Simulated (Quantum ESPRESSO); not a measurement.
ZrIn:

```
In Zr
1.0
     1.61830    0.93433    5.12158
    -1.61830    0.93433    5.12158
     0.00000   -1.86865    5.12158
In Zr
1 1
Direct
  0.00000 0.00000 0.00000
  0.50000 0.50000 0.50000
```

The cell comes from a database or a generator and needn't be the stable form of this composition.

| Property | Result |
| --- | --- |
| Program | Quantum ESPRESSO 7.5 |
| Task | single point |
| Functional | PBE |
| Potentials or basis | SSSP 1.3 efficiency PBE |
| Cutoff | 748 eV |
| Density cutoff | 5987 eV |
| k mesh | 10 × 10 × 10 |
| Occupations | fermi-dirac, width 0.05 eV |
| Spin | no spin polarisation |

On this cell: pressure -0.4 GPa; largest force under 0.003 eV/Å; band gap on the k mesh none (metal or under the smearing width).

The same run follows on a disturbed copy (atoms moved at random, drawn with an rms of 0.05 Å):

```
In Zr
1.0
     1.61830    0.93433    5.12158
    -1.61830    0.93433    5.12158
     0.00000   -1.86865    5.12158
In Zr
1 1
Direct
  0.99534 0.99445 0.01415
  0.50553 0.48788 0.51073
```

What does the disturbed cell give?

The energy (extrapolated to zero smearing) moves by +0.3 meV/atom; pressure -0.4 GPa; largest force 0.042 eV/Å; band gap on the k mesh none (metal or under the smearing width).

Forces in eV/Å, atoms in the order of the input:
```
In   0.039  0.014  0.007
Zr  -0.039 -0.014 -0.007
```

Stress tensor (GPa, compression positive):
```
-0.59  0.00 -0.01
 0.00 -0.58 -0.01
-0.01 -0.01 -0.16
```

Timing: of two timed runs behind this (PBE single point; inputs of 2 atoms), the shorter took 3.8 min of wall time and the longer 15 min, on one thread of Arm Neoverse V1. Launch command: `OMP_NUM_THREADS=1 pw.x -in pw.in > pw.out`. The hosts were shared with other jobs, which can slow a run.
